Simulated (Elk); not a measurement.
Input of an Elk 11.2.3 (patched build) run:

File elk.in:

```
tasks
  0
  33
  43
  53

xctype
  20

rgkmax
  8.0

gmaxvr
  14.0

lmaxapw
  9

lmaxo
  8

nrmtscf
  1.5

nempty
  8

epspot
  1e-06

epsengy
  1e-05

maxscl
  120

stype
  3

swidth
  0.001837466

tforce
  .true.

plot3d
  0 0 0
  1 0 0
  0 1 0
  0 0 1
  11 11 82

tshift
  .false.

sppath
  './'

avec
  5.56586372073 0.00000000000 0.00000000000
  0.00000000000 5.56586372073 0.00000000000
  0.00000000000 0.00000000000 43.02540062592

atoms
  2
  'Ti.in'
  4
  0.5000000000 0.5000000000 0.3294088080   0.000 0.000 0.000
  0.0000000000 0.0000000000 0.4109310593   0.000 0.000 0.000
  0.0000000000 0.0000000000 0.5890689407   0.000 0.000 0.000
  0.5000000000 0.5000000000 0.6705911920   0.000 0.000 0.000
  'Ag.in'
  1
  0.5000000000 0.5000000000 0.5000000000   0.000 0.000 0.000

ngridk
  6 6 1
```

Contents of Ti.in:

```
 'Ti'                                       : spsymb
 'titanium'                                 : spname
  -22.0000                                  : spzn
   87256.20317                              : spmass
  0.426401E-06    2.4000    49.1981    500    : rminsp, rmt, rmaxsp, nrmt
   9                                        : nstsp
   1   0   1   2.00000  T                   : nsp, lsp, ksp, occsp, spcore
   2   0   1   2.00000  T
   2   1   1   2.00000  T
   2   1   2   4.00000  T
   3   0   1   2.00000  F
   3   1   1   2.00000  F
   3   1   2   4.00000  F
   3   2   2   2.00000  F
   4   0   1   2.00000  F
   1                                        : apword
    0.1500   0  F                           : apwe0, apwdm, apwve
   0                                        : nlx
   5                                        : nlorb
   0   2                                    : lorbl, lorbord
    0.1500   0  F                           : lorbe0, lorbdm, lorbve
    0.1500   1  F
   1   2                                    : lorbl, lorbord
    0.1500   0  F                           : lorbe0, lorbdm, lorbve
    0.1500   1  F
   2   2                                    : lorbl, lorbord
    0.1500   0  F                           : lorbe0, lorbdm, lorbve
    0.1500   1  F
   0   2                                    : lorbl, lorbord
    0.1500   0  F                           : lorbe0, lorbdm, lorbve
   -2.2872   0  T
   1   2                                    : lorbl, lorbord
    0.1500   0  F                           : lorbe0, lorbdm, lorbve
   -1.4164   0  T
```

File Ag.in:

```
 'Ag'                                       : spsymb
 'silver'                                   : spname
  -47.0000                                  : spzn
   196631.6998                              : spmass
  0.291730E-06    2.6000    45.2731    600    : rminsp, rmt, rmaxsp, nrmt
  15                                        : nstsp
   1   0   1   2.00000  T                   : nsp, lsp, ksp, occsp, spcore
   2   0   1   2.00000  T
   2   1   1   2.00000  T
   2   1   2   4.00000  T
   3   0   1   2.00000  T
   3   1   1   2.00000  T
   3   1   2   4.00000  T
   3   2   2   4.00000  T
   3   2   3   6.00000  T
   4   0   1   2.00000  F
   4   1   1   2.00000  F
   4   1   2   4.00000  F
   4   2   2   4.00000  F
   4   2   3   6.00000  F
   5   0   1   1.00000  F
   1                                        : apword
    0.1500   0  F                           : apwe0, apwdm, apwve
   0                                        : nlx
   6                                        : nlorb
   0   2                                    : lorbl, lorbord
    0.1500   0  F                           : lorbe0, lorbdm, lorbve
    0.1500   1  F
   1   2                                    : lorbl, lorbord
    0.1500   0  F                           : lorbe0, lorbdm, lorbve
    0.1500   1  F
   2   2                                    : lorbl, lorbord
    0.1500   0  F                           : lorbe0, lorbdm, lorbve
    0.1500   1  F
   0   2                                    : lorbl, lorbord
    0.1500   0  F                           : lorbe0, lorbdm, lorbve
   -3.4920   0  T
   1   2                                    : lorbl, lorbord
    0.1500   0  F                           : lorbe0, lorbdm, lorbve
   -2.0961   0  T
   2   2                                    : lorbl, lorbord
    0.1500   0  F                           : lorbe0, lorbdm, lorbve
   -0.2735   0  T
```

Potentials or basis: APW+lo.

Command:

```sh
$ OMP_NUM_THREADS=8 elk
```

What does it give for the largest force?

0.351 eV/Å.

What does it give for the band gap on the k mesh?

None (metal or under the smearing width).

Predict the work function.

3.95 eV.


Forces on the atoms (eV/Å):
```
Ti   0.000  0.000  0.171
Ti   0.000  0.000 -0.351
Ag   0.000  0.000  0.000
Ti   0.000  0.000  0.351
Ti   0.000  0.000 -0.171
```

Caveat: levels beside a vacuum are less certain in this program; with lmaxo under 10 this program's forces and energies of distorted or low-symmetry cells aren't converged; forces at this basis size can be off by some per cent.

The PBE single point behind this (5 atoms in its input) took 46 s of wall time on 8 threads of Arm Neoverse V2. The host was shared, so the time is rough.
